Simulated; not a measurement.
This script for the Python package of the program (0.2.0) starts 5 runs on VOs, space group Pm-3m. What input does the engine get in each?

`vos_kconv.py`
```python
"""Convergence of VOs with the k-point mesh."""

import dft as az
from tabulate import tabulate

lattice = az.Lattice.of(
    (3.01657, 0.0, 0.0),
    (0.0, 3.01657, 0.0),
    (0.0, 0.0, 3.01657),
)
sites = [
    ("V", (0.0, 0.0, 0.0)),
    ("Os", (0.5, 0.5, 0.5)),
]
xtal = az.Crystal(lattice=lattice)
for symbol, position in sites:
    xtal = xtal.atom(symbol, position)
xtal = xtal.moments(V=1.0)

model = (
    xtal.calculation()
    .occupations(az.OccupationsMethod.COLD, width=0.1)
    .functional("pbe")
    .spin("collinear")
    .forces()
    .stress()
)

rows = []
for value in [(3, 3, 3), (5, 5, 5), (6, 6, 6), (7, 7, 7), (9, 9, 9)]:
    report = model.kpoints(mesh=value).run(threads=1).report
    rows.append((value, report["free_energy_ev"] / len(report["lattice"]["sites"]), report["n_iterations"], sum(report["stress_gpa"][i][i] for i in range(3)) / 3, max(abs(f) for row in report["forces_ev_ang"] for f in row), report["magnetization_mub"], report["n_kpoints"]))

print(tabulate(rows, headers=["mesh", "F/atom (eV)", "iterations", "P (GPa)", "max force (eV/A)", "moment (muB)", "k-points"], floatfmt=".4f", tablefmt="plain"))

# the last row is the reference
for row in rows[:-1]:
    shift = 1000 * (row[1] - rows[-1][1])
    print(f"{row[0]}: {shift:+.2f} meV/atom" + ("  (within 1 meV)" if abs(shift) < 1 else ""))
```

Run 1:
```yaml
crystal:
  lattice:
    - [3.01657, 0.0, 0.0]
    - [0.0, 3.01657, 0.0]
    - [0.0, 0.0, 3.01657]
  atoms:
    - { symbol: V, position: [0.0, 0.0, 0.0] }
    - { symbol: Os, position: [0.5, 0.5, 0.5] }
kpoints:
  mp_grid:
    grid: [3, 3, 3]
hamiltonian:
  xc: pbe
magnetization:
  spin_polarized: true
  per_species:
    V: 1.0
scf:
  occupations:
    method: cold
    width: 0.1
output:
  forces: true
  stress: true
```

Run 2, against run 1:
```diff
-    grid: [3, 3, 3]
+    grid: [5, 5, 5]
```

Run 3, against run 1:
```diff
-    grid: [3, 3, 3]
+    grid: [6, 6, 6]
```

Run 4, against run 1:
```diff
-    grid: [3, 3, 3]
+    grid: [7, 7, 7]
```

Run 5, against run 1:
```diff
-    grid: [3, 3, 3]
+    grid: [9, 9, 9]
```

```console
$ python vos_kconv.py
DeckWarning: basis.ecutwfc = 420 eV, auto-derived from the records' recommended cutoffs: set by V (normal level)
RunWarning: the starting moments were not kept: the SCF closed with an absolute magnetisation of 6.1e-3 μB, where they sum to 1 μB in size (1 site). That is at most 0.1 of that sum. The system's [...]
mesh         F/atom (eV)    iterations    P (GPa)    max force (eV/A)    moment (muB)    k-points
(3, 3, 3)     -7148.8604            16    -0.1634              0.0000          0.5550           4
(5, 5, 5)     -7148.7242            15     0.9852              0.0000          0.0055          10
(6, 6, 6)     -7148.7109            18     0.1419              0.0000         -0.0000          20
(7, 7, 7)     -7148.7197            16     0.5543              0.0000          0.1610          20
(9, 9, 9)     -7148.7080            16     1.0240              0.0000          0.3444          35
(3, 3, 3): -152.44 meV/atom
(5, 5, 5): -16.27 meV/atom
(6, 6, 6): -2.91 meV/atom
(7, 7, 7): -11.73 meV/atom
```
(Warnings from the package without file and line, shortened, repeats left out.)

What to keep in mind:
- The SCF didn't keep the moments it started from (some shrank, vanished or turned); what is printed is the state reached.
- The overall sign of a collinear moment is arbitrary, and semilocal functionals can give small moments to compounds that are paramagnetic.
- Forces vanish by symmetry here and test nothing.
- Pressure is positive in compression.
- Spin-orbit coupling, which matters for elements this heavy, is left out.
- The structure comes from a database of computed cells and needn't be a stable or known phase.
- Shifts are counted from the finest mesh, which is itself no proven limit.
- Cost: roughly 14 core-seconds.

(Lines on the test bed's own set-up are left out of the output.)
